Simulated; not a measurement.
# HfO2: interstitial Cu

What does interstitial Cu do to the electrons of HfO2 (P4_2/mnm host)? The defect is relaxed in a supercell and its densities are compared with the perfect crystal's.

Method: DFT PBE, scalar-relativistic, plane waves, PAW.

### 1 The starting structure

It takes space group P4_2/mnm (No. 136, tetragonal). The conventional cell has a = 4.814 Å, b = 4.814 Å, c = 3.205 Å, α = 90.00°, β = 90.00°, γ = 90.00°. Hf (site symmetry mmm) has 6 O at 2.08 Å in its first shell of neighbours. O (site symmetry m2m) is surrounded by 3 Hf at 2.08 Å.

As a file:

```
CELL_PARAMETERS angstrom
-4.81353 -4.81353 3.20541
-4.81353 4.81353 3.20541
-9.62707 0.00000 -6.41083
ATOMIC_POSITIONS crystal
Hf 0.00000 0.00000 0.00000
Hf 0.25000 0.25000 0.75000
Hf 0.50000 0.50000 0.00000
Hf 0.50000 0.50000 0.50000
Hf 0.75000 0.75000 0.25000
Hf 0.75000 0.75000 0.75000
Hf 0.00000 0.00000 0.50000
Hf 0.25000 0.25000 0.25000
Hf 0.75000 0.25000 0.75000
Hf 0.00000 0.50000 0.50000
Hf 0.25000 0.75000 0.75000
Hf 0.25000 0.75000 0.25000
Hf 0.50000 0.00000 0.00000
Hf 0.50000 0.00000 0.50000
Hf 0.75000 0.25000 0.25000
Hf 0.00000 0.50000 0.00000
O 0.67374 0.47878 0.82626
O 0.92374 0.72878 0.57626
O 0.17374 0.97878 0.82626
O 0.17374 0.97878 0.32626
O 0.42374 0.22878 0.07626
O 0.42374 0.22878 0.57626
O 0.67374 0.47878 0.32626
O 0.92374 0.72878 0.07626
O 0.77122 0.07626 0.92374
O 0.02122 0.32626 0.67374
O 0.27122 0.57626 0.92374
O 0.27122 0.57626 0.42374
O 0.52122 0.82626 0.17374
O 0.52122 0.82626 0.67374
O 0.77122 0.07626 0.42374
O 0.02122 0.32626 0.17374
O 0.47878 0.17374 0.82626
O 0.72878 0.42374 0.57626
O 0.97878 0.67374 0.82626
O 0.97878 0.67374 0.32626
O 0.22878 0.92374 0.07626
O 0.22878 0.92374 0.57626
O 0.47878 0.17374 0.32626
O 0.72878 0.42374 0.07626
O 0.82626 0.02122 0.67374
O 0.07626 0.27122 0.42374
O 0.32626 0.52122 0.67374
O 0.32626 0.52122 0.17374
O 0.57626 0.77122 0.92374
O 0.57626 0.77122 0.42374
O 0.82626 0.02122 0.17374
O 0.07626 0.27122 0.92374
```

The runs take a perfect supercell of 48 atoms; the defect goes to fractional position (0.583, 0.583, 0.667).

### 2 The perfect supercell

input.yaml

```yaml
crystal:
  lattice:
    - [-4.813533, -4.813533, 3.205415]
    - [-4.813533, 4.813533, 3.205415]
    - [-9.627066, 0.0, -6.410831]
  atoms:
    - { symbol: Hf, position: [0.0, 0.0, 0.0] }
    - { symbol: Hf, position: [0.25, 0.25, 0.75] }
    - { symbol: Hf, position: [0.5, 0.5, 0.0] }
    - { symbol: Hf, position: [0.5, 0.5, 0.5] }
    - { symbol: Hf, position: [0.75, 0.75, 0.25] }
    - { symbol: Hf, position: [0.75, 0.75, 0.75] }
    - { symbol: Hf, position: [0.0, 0.0, 0.5] }
    - { symbol: Hf, position: [0.25, 0.25, 0.25] }
    - { symbol: Hf, position: [0.75, 0.25, 0.75] }
    - { symbol: Hf, position: [0.0, 0.5, 0.5] }
    - { symbol: Hf, position: [0.25, 0.75, 0.75] }
    - { symbol: Hf, position: [0.25, 0.75, 0.25] }
    - { symbol: Hf, position: [0.5, 0.0, 0.0] }
    - { symbol: Hf, position: [0.5, 0.0, 0.5] }
    - { symbol: Hf, position: [0.75, 0.25, 0.25] }
    - { symbol: Hf, position: [0.0, 0.5, 0.0] }
    - { symbol: O, position: [0.673739, 0.478783, 0.826261] }
    - { symbol: O, position: [0.923739, 0.728783, 0.576261] }
    - { symbol: O, position: [0.173739, 0.978783, 0.826261] }
    - { symbol: O, position: [0.173739, 0.978783, 0.326261] }
    - { symbol: O, position: [0.423739, 0.228783, 0.076261] }
    - { symbol: O, position: [0.423739, 0.228783, 0.576261] }
    - { symbol: O, position: [0.673739, 0.478783, 0.326261] }
    - { symbol: O, position: [0.923739, 0.728783, 0.076261] }
    - { symbol: O, position: [0.771216, 0.076261, 0.923739] }
    - { symbol: O, position: [0.021216, 0.326261, 0.673739] }
    - { symbol: O, position: [0.271216, 0.576261, 0.923739] }
    - { symbol: O, position: [0.271216, 0.576261, 0.423739] }
    - { symbol: O, position: [0.521216, 0.826261, 0.173739] }
    - { symbol: O, position: [0.521216, 0.826261, 0.673739] }
    - { symbol: O, position: [0.771216, 0.076261, 0.423739] }
    - { symbol: O, position: [0.021216, 0.326261, 0.173739] }
    - { symbol: O, position: [0.478784, 0.173739, 0.826261] }
    - { symbol: O, position: [0.728784, 0.423739, 0.576261] }
    - { symbol: O, position: [0.978784, 0.673739, 0.826261] }
    - { symbol: O, position: [0.978784, 0.673739, 0.326261] }
    - { symbol: O, position: [0.228784, 0.923739, 0.076261] }
    - { symbol: O, position: [0.228784, 0.923739, 0.576261] }
    - { symbol: O, position: [0.478784, 0.173739, 0.326261] }
    - { symbol: O, position: [0.728784, 0.423739, 0.076261] }
    - { symbol: O, position: [0.826261, 0.021217, 0.673739] }
    - { symbol: O, position: [0.076261, 0.271217, 0.423739] }
    - { symbol: O, position: [0.326261, 0.521217, 0.673739] }
    - { symbol: O, position: [0.326261, 0.521217, 0.173739] }
    - { symbol: O, position: [0.576261, 0.771217, 0.923739] }
    - { symbol: O, position: [0.576261, 0.771217, 0.423739] }
    - { symbol: O, position: [0.826261, 0.021217, 0.173739] }
    - { symbol: O, position: [0.076261, 0.271217, 0.923739] }
basis:
  ecutwfc: 420
  fft_grid_basis: typed
kpoints:
  mp_grid: { grid: [2, 2, 1] }
hamiltonian:
  xc: pbe
  pseudopotentials: { kind: paw }
scf:
  occupations: { method: gaussian, width: 0.05 }
output:
  forces: true
  stress: false
  eigenvalues: true
  bader: false
  write_density: true
  volumetric_format: npy
```

Run with:

```sh
$ dft run input.yaml --threads 4 --pin off --max-ram 10240MiB --backend cpu --events-out ev --progress --plain --runs-dir out
```

Output, shortened:

```text
Warning: the atoms were moved onto the symmetric positions of the space group found under crystal.symmetry.tolerance 1.0e-5 (fractional; no operation is sought that the atoms, as they stand in a round, miss by more than twice it, and no atom is moved by as much as it), and the run uses [...]
Warning: RAYON_NUM_THREADS=4 ignored (pool sized by the plan → 4); use --threads N
[...]
Pseudopotentials: kind: paw
Pseudopotential: Hf, paw, valence charge 26, recommended cutoff 420 eV (normal), Hf.paw
Pseudopotential: O, paw, valence charge 6, recommended cutoff 420 eV (normal), O.paw
Functional definition: PBE
[...]
Crystal: 48 atoms, lattice volume = 594.158 Å³
Basis set: ecut = 420 eV, 11539 PW (Γ), exchange–correlation on 108×108×160 points (8 copies of the dense FFT grid, shifted against one another)
[...]
k-points: 3 of 4
[...]
SCF iter   1: F=—  HF=-269784.958518 eV  |F-HF|=—  |Δ(HF+E_count)|=         —  Δρ=3.03e-3  dr2=4.53e-2  ethr=1.77e-3  ⟨swp⟩=5.0  Hψ=3374  notcnv=0  defer=41
[...]
SCF iter   7: F=-269784.959465 eV  HF=-269784.959465 eV  |F-HF|=7.42e-8  |Δ(HF+E_count)|=   1.78e-6  Δρ=4.89e-6  dr2=9.14e-8  ethr=1.64e-11  ⟨swp⟩=9.3  Hψ=5121  notcnv=0
[...]
SCF converged after 7 iterations
Free energy (F): -269784.959465 eV
[...]
E sigma→0 (E₀):  -269784.959465 eV
Fermi energy:    14.687289 eV
[...]
--- Forces (eV/Å), atoms counted from 1 ---
  atom   1  Hf    -0.00000000    -0.00000000    -0.00000000
  atom   2  Hf    -0.00000000     0.00000000    -0.00000000
  atom   3  Hf    -0.00000000     0.00000000     0.00000000
  atom   4  Hf    -0.00000000     0.00000000     0.00000000
  atom   5  Hf    -0.00000000    -0.00000000     0.00000000
  atom   6  Hf    -0.00000000     0.00000000     0.00000000
  atom   7  Hf    -0.00000000     0.00000000    -0.00000000
  atom   8  Hf    -0.00000000    -0.00000000    -0.00000000
[...]
--- Band table (eV) ---
[...]
```

Wall time 4.4 s (4 threads of AMD EPYC 9R45 (Zen 5), shared host); peak memory 2.9 GiB.

### 3 Relaxing the defect cell

Atoms within 3.2 Å of the site are nudged at random by about 0.03 Å, and the nearest get small starting moments, so that symmetry and spin can break.

input.yaml

```yaml
crystal:
  lattice:
    - [-4.813533, -4.813533, 3.205415]
    - [-4.813533, 4.813533, 3.205415]
    - [-9.627066, 0.0, -6.410831]
  atoms:
    - { symbol: Hf, position: [0.0, 0.0, 0.0] }
    - { symbol: Hf, position: [0.25, 0.25, 0.75] }
    - { symbol: Hf, position: [0.5, 0.5, 0.0] }
    - { symbol: Hf, position: [0.4926108513, 0.5030071522, 0.4991114712] }
    - { symbol: Hf, position: [0.75, 0.75, 0.25] }
    - { symbol: Hf, position: [0.7518874582, 0.742758148, 0.7515033308] }
    - { symbol: Hf, position: [0.0, 0.0, 0.5] }
    - { symbol: Hf, position: [0.25, 0.25, 0.25] }
    - { symbol: Hf, position: [0.7478712278, 0.2474418955, 0.755717088] }
    - { symbol: Hf, position: [0.0, 0.5, 0.5] }
    - { symbol: Hf, position: [0.2531260891, 0.7465061825, 0.7493207804] }
    - { symbol: Hf, position: [0.25, 0.75, 0.25] }
    - { symbol: Hf, position: [0.5, 0.0, 0.0] }
    - { symbol: Hf, position: [0.5, 0.0, 0.5] }
    - { symbol: Hf, position: [0.75, 0.25, 0.25] }
    - { symbol: Hf, position: [0.0, 0.5, 0.0] }
    - { symbol: O, position: [0.6705001855, 0.4818060246, 0.8233178489], spin: 0.5 }
    - { symbol: O, position: [0.9249255284, 0.7259776813, 0.5782680629] }
    - { symbol: O, position: [0.173739, 0.978783, 0.826261] }
    - { symbol: O, position: [0.173739, 0.978783, 0.326261] }
    - { symbol: O, position: [0.423739, 0.228783, 0.076261] }
    - { symbol: O, position: [0.423739, 0.228783, 0.576261] }
    - { symbol: O, position: [0.673739, 0.478783, 0.326261] }
    - { symbol: O, position: [0.923739, 0.728783, 0.076261] }
    - { symbol: O, position: [0.771216, 0.076261, 0.923739] }
    - { symbol: O, position: [0.021216, 0.326261, 0.673739] }
    - { symbol: O, position: [0.2672776134, 0.5802217329, 0.9249351018] }
    - { symbol: O, position: [0.271216, 0.576261, 0.423739] }
    - { symbol: O, position: [0.521216, 0.826261, 0.173739] }
    - { symbol: O, position: [0.5278576777, 0.8265602396, 0.6709202484], spin: 0.5 }
    - { symbol: O, position: [0.771216, 0.076261, 0.423739] }
    - { symbol: O, position: [0.021216, 0.326261, 0.173739] }
    - { symbol: O, position: [0.4776387283, 0.1766937297, 0.8265965298] }
    - { symbol: O, position: [0.7279650576, 0.4222330793, 0.5778501397], spin: 0.5 }
    - { symbol: O, position: [0.978784, 0.673739, 0.826261] }
    - { symbol: O, position: [0.978784, 0.673739, 0.326261] }
    - { symbol: O, position: [0.228784, 0.923739, 0.076261] }
    - { symbol: O, position: [0.228784, 0.923739, 0.576261] }
    - { symbol: O, position: [0.478784, 0.173739, 0.326261] }
    - { symbol: O, position: [0.728784, 0.423739, 0.076261] }
    - { symbol: O, position: [0.826261, 0.021217, 0.673739] }
    - { symbol: O, position: [0.076261, 0.271217, 0.423739] }
    - { symbol: O, position: [0.323333337, 0.5279017929, 0.6716166192], spin: 0.5 }
    - { symbol: O, position: [0.326261, 0.521217, 0.173739] }
    - { symbol: O, position: [0.576261, 0.771217, 0.923739] }
    - { symbol: O, position: [0.5832470012, 0.7745338741, 0.4235560195] }
    - { symbol: O, position: [0.826261, 0.021217, 0.173739] }
    - { symbol: O, position: [0.076261, 0.271217, 0.923739] }
    - { symbol: Cu, position: [0.5913776206, 0.5846143729, 0.667244185], spin: 0.5 }
magnetization:
  spin_polarized: true
basis:
  ecutwfc: 420
  fft_grid_basis: typed
kpoints:
  mp_grid: { grid: [2, 2, 1] }
hamiltonian:
  xc: pbe
  pseudopotentials: { kind: paw }
scf:
  occupations: { method: gaussian, width: 0.05 }
output:
  forces: true
  stress: false
  eigenvalues: false
  bader: false
  write_density: false
  volumetric_format: npy
  populations: true
relax:
  adjacent_minimum: "off"
  max_steps: 30
  f_tol: 0.05
```

Run with:

```sh
$ dft run input.yaml --threads 4 --pin off --max-ram 10240MiB --backend cpu --events-out ev --progress --plain --runs-dir out
```

Output:

```text
settings of this run that can trade accuracy for cost: output.eigenvalues: false. Do not mix this run's numbers with those of runs without the same settings; the input reference describes each key
Warning: RAYON_NUM_THREADS=4 ignored (pool sized by the plan → 4); use --threads N
Engine: dft, x86_64-unknown-linux-gnu
[... 3 set-up lines as earlier in the session ...]
Pseudopotential: Cu, paw, valence charge 19, recommended cutoff 420 eV (normal), Cu.paw
[... 1 set-up line as earlier in the session ...]
  parameter kappa = 0.804
  parameter beta = 0.06672455060314922
  exchange = pbe_x(kappa = kappa, mu = beta*pi^2/3)
  correlation = pbe_c(beta = beta)
Crystal: 49 atoms, lattice volume = 594.158 Å³
Basis set: ecut = 420 eV, 11539 PW (Γ), exchange–correlation on 108×108×160 points (8 copies of the dense FFT grid, shifted against one another)
Bands: 378, of which v1, the nominal top of the filled ones, is band 314 counted from 1 (313 counted from 0)
Symmetry: 1 space group operations
Space group: P1 (ITA 1), of the structure as read, at distance tolerance 8.4e-5 Å
Magnetic group: BNS 1.1 (UNI 1), of the structure as read, at distance tolerance 8.4e-5 Å
k-points: 4
Non-local potential: Hf, projectors of the file, l = 0: 3, l = 1: 2, l = 2: 2, l = 3: 3
Non-local potential: O, projectors of the file, l = 0: 2, l = 1: 2, l = 2: 1
Non-local potential: Cu, projectors of the file, l = 0: 3, l = 1: 2, l = 2: 3, l = 3: 1
PAW form: soft (Blöchl's): semilocal exchange-correlation on the pseudo side does not see the compensation charge
PAW one-centre angular grid: Hf, 590 points (default); XC on 64 Gauss nodes
PAW one-centre angular grid: O, 110 points (default); XC on 64 Gauss nodes
PAW one-centre angular grid: Cu, 590 points (default); XC on 64 Gauss nodes
Initial density: superposition of atomic densities (chi_scale 0.1, normalization cell, long waves kept (reshape's long-wave potential 0.15 eV rms))
Starting moments: Σ|m| = 2.5 μB on 5 of 49 sites
Initial wavefunctions: pseudopotential atomic-orbital guess
Functional: x = pbe(κ = 0.804, μ = 0.2195149727645171), c = pbe(β = 0.06672455060314922)
SCF iter   1: F=—  HF=-276409.650239 eV  |F-HF|=—  |Δ(HF+E_count)|=         —  Δρ=5.71e-2 (↑5.71e-2 ↓5.23e-2)  dr2=6.31e1  dr2_m=5.86e-1  M=0.181 μB ∫|m|=0.607 μB  β_m=0.30  ethr=3.10e-3  ⟨swp⟩=5.0  Hψ=8884  notcnv=0  defer=134
Mixer restart at iter 1: flushing history
preconditioner: auto → Kerker (q_TF=auto, 2.753 Å⁻¹)  [metal: Δε(μ)=0.011 eV  Ē_g=18.661 eV  σ=0.050 eV  W_gap=0.13  n_scr=206 (ndim 8)  ℏωp=36.9 eV  f_vac=0.007  D(μ)=11.49/eV (n_scr^D=70)]
spin=Collinear: Kerker preconditioning applied to the charge; magnetization (m = ρ↑ − ρ↓) channel mixes plain (no charge-response kernel on spin).
SCF iter   2: F=—  HF=-276403.652127 eV  |F-HF|=—  |Δ(HF+E_count)|=    6.00e0  Δρ=3.24e-2 (↑3.24e-2 ↓3.08e-2)  dr2=2.11e1  dr2_m=3.56e-1  M=0.095 μB ∫|m|=0.410 μB  β_m=0.35  ethr=3.10e-3  ⟨swp⟩=3.0  Hψ=6078  notcnv=0  defer=452
preconditioner: auto → Resta (q_TF=auto, 2.753 Å⁻¹)  ε∞=5.0  [insulator: Δε(μ)=0.067 eV  Ē_g=18.348 eV  σ=0.050 eV  W_gap=0.65  n_scr=206 (ndim 8)  ℏωp=36.9 eV  f_vac=0.010  D(μ)=6.05/eV (n_scr^D=28)  ε∞_Penn≈5.0]
spin=Collinear: Resta preconditioning applied to the charge; magnetization (m = ρ↑ − ρ↓) channel mixes plain (no charge-response kernel on spin).
SCF iter   3: F=—  HF=-276401.783013 eV  |F-HF|=—  |Δ(HF+E_count)|=    1.87e0  Δρ=2.27e-2 (↑2.19e-2 ↓2.27e-2)  dr2=1.13e1  dr2_m=1.89e-1  M=0.032 μB ∫|m|=0.298 μB  β_m=0.48  ethr=3.10e-3  ⟨swp⟩=3.0  Hψ=6088  notcnv=0  defer=434
SCF iter   4: F=—  HF=-276403.703800 eV  |F-HF|=—  |Δ(HF+E_count)|=    1.92e0  Δρ=8.61e-3 (↑8.03e-3 ↓8.61e-3)  dr2=1.76e0  dr2_m=1.63e-2  M=0.006 μB ∫|m|=0.103 μB  β_m=0.51  ethr=1.80e-3  ⟨swp⟩=2.0  Hψ=4374  notcnv=0  defer=434
[... 114 lines left out ...]
    - { symbol: O, position: [0.17628880811071276, 0.9784483041430535, 0.32418495631516686] }
    - { symbol: O, position: [0.4234638042338966, 0.2307066842898925, 0.0754178730772894] }
    - { symbol: O, position: [0.4206574175269687, 0.2260059108288392, 0.5754155140961632] }
    - { symbol: O, position: [0.6752414004888282, 0.4789166051384114, 0.32138233136485883] }
    - { symbol: O, position: [0.926952756720814, 0.7287923905408173, 0.07652487523734808] }
    - { symbol: O, position: [0.772938946769751, 0.07100078721300901, 0.9268926879661863] }
    - { symbol: O, position: [0.026334276936834627, 0.3281272752984725, 0.672752263889119] }
    - { symbol: O, position: [0.27558797942808166, 0.578292971877871, 0.9209108806958326] }
    - { symbol: O, position: [0.26978078623108953, 0.5759519999034816, 0.4207832476936462] }
    - { symbol: O, position: [0.5206336006573544, 0.8267103195056581, 0.17380010101794538] }
    - { symbol: O, position: [0.5197260006121455, 0.8396159123791825, 0.6775680918453573] }
    - { symbol: O, position: [0.7711904000200624, 0.0760126247756892, 0.42344750963983846] }
    - { symbol: O, position: [0.02235418792406286, 0.3246218604793959, 0.17563940002074238] }
    - { symbol: O, position: [0.48392439838518814, 0.1758418423923782, 0.8239144817529149] }
    - { symbol: O, position: [0.7304263348074698, 0.4104994801041338, 0.5719830018315207] }
    - { symbol: O, position: [0.97597369609079, 0.6752431251833192, 0.8306303278608457] }
    - { symbol: O, position: [0.9758629803269678, 0.6759816686049323, 0.32634027389104925] }
    - { symbol: O, position: [0.22863903014183795, 0.9247616363004751, 0.07477809740377778] }
    - { symbol: O, position: [0.22798503432231676, 0.9244273213981998, 0.5739738496081104] }
    - { symbol: O, position: [0.47876677761010283, 0.17516913415653065, 0.32534421841759115] }
    - { symbol: O, position: [0.7305730190365074, 0.425090121576399, 0.07518895799383901] }
    - { symbol: O, position: [0.8369118668731539, 0.021649272898054017, 0.6729883329817041] }
    - { symbol: O, position: [0.07753684961106366, 0.2706405384410152, 0.424301040965017] }
    - { symbol: O, position: [0.3147932790109997, 0.5286481271569652, 0.6693454519933943] }
    - { symbol: O, position: [0.3251419084121673, 0.5229422559867475, 0.1737031185441199] }
    - { symbol: O, position: [0.5748593866534342, 0.7738956030530288, 0.925383299887705] }
    - { symbol: O, position: [0.5757289163770564, 0.7675087463633842, 0.4250992158689946] }
    - { symbol: O, position: [0.8249608317059611, 0.022453323620314394, 0.17382584281323704] }
    - { symbol: O, position: [0.07869057951232195, 0.2732498108950868, 0.9244043063140895] }
    - { symbol: Cu, position: [0.563639097169467, 0.563868907892649, 0.6854405057988755] }
--- Löwdin populations: 49 sites ---
  site symbol       q [e]    m [muB]
     0     Hf     24.5794    -0.0000
     1     Hf     24.5784    -0.0000
     2     Hf     24.5785     0.0000
     3     Hf     24.6581    -0.0000
     4     Hf     24.5779    -0.0000
     5     Hf     24.6624     0.0000
     6     Hf     24.5777     0.0000
     7     Hf     24.5796     0.0000
     8     Hf     24.6600    -0.0000
     9     Hf     24.5755    -0.0000
    10     Hf     24.6587    -0.0000
    11     Hf     24.5765    -0.0000
    12     Hf     24.5803    -0.0000
    13     Hf     24.5807     0.0000
    14     Hf     24.5806     0.0000
    15     Hf     24.5761     0.0000
    16      O      6.7184     0.0000
    17      O      6.6896     0.0000
    18      O      6.6589    -0.0000
    19      O      6.6688    -0.0000
    20      O      6.6758    -0.0000
    21      O      6.6704     0.0000
    22      O      6.6565     0.0000
    23      O      6.6764     0.0000
    24      O      6.6597     0.0000
    25      O      6.6691     0.0000
    26      O      6.6877    -0.0000
    27      O      6.6552     0.0000
    28      O      6.6773     0.0000
    29      O      6.7190    -0.0000
    30      O      6.6773    -0.0000
    31      O      6.6682    -0.0000
    32      O      6.6870     0.0000
    33      O      6.7235    -0.0000
    34      O      6.6460     0.0000
    35      O      6.6779     0.0000
    36      O      6.6652     0.0000
    37      O      6.6713     0.0000
    38      O      6.6699    -0.0000
    39      O      6.6760    -0.0000
    40      O      6.6489    -0.0000
    41      O      6.6751    -0.0000
    42      O      6.7222     0.0000
    43      O      6.6685    -0.0000
    44      O      6.6711    -0.0000
    45      O      6.6853     0.0000
    46      O      6.6658     0.0000
    47      O      6.6798     0.0000
    48     Cu     18.1679     0.0000
  spilling = 0.002536 (of n_electrons = 627.000000)
settings of this run that can trade accuracy for cost: output.eigenvalues: false. Do not mix this run's numbers with those of runs without the same settings; the input reference describes each key
```

Run time: 67 s. Hardware: 4 threads of AMD EPYC 9R45 (Zen 5), shared host; peak memory 4.3 GiB.

```csv
step,energy from step 1 (eV),largest force component (eV/Å)
1,0.000,4.422
2,-1.073,1.023
3,-1.384,0.139
4,-1.399,0.028
```

[end of part 1 of 4]
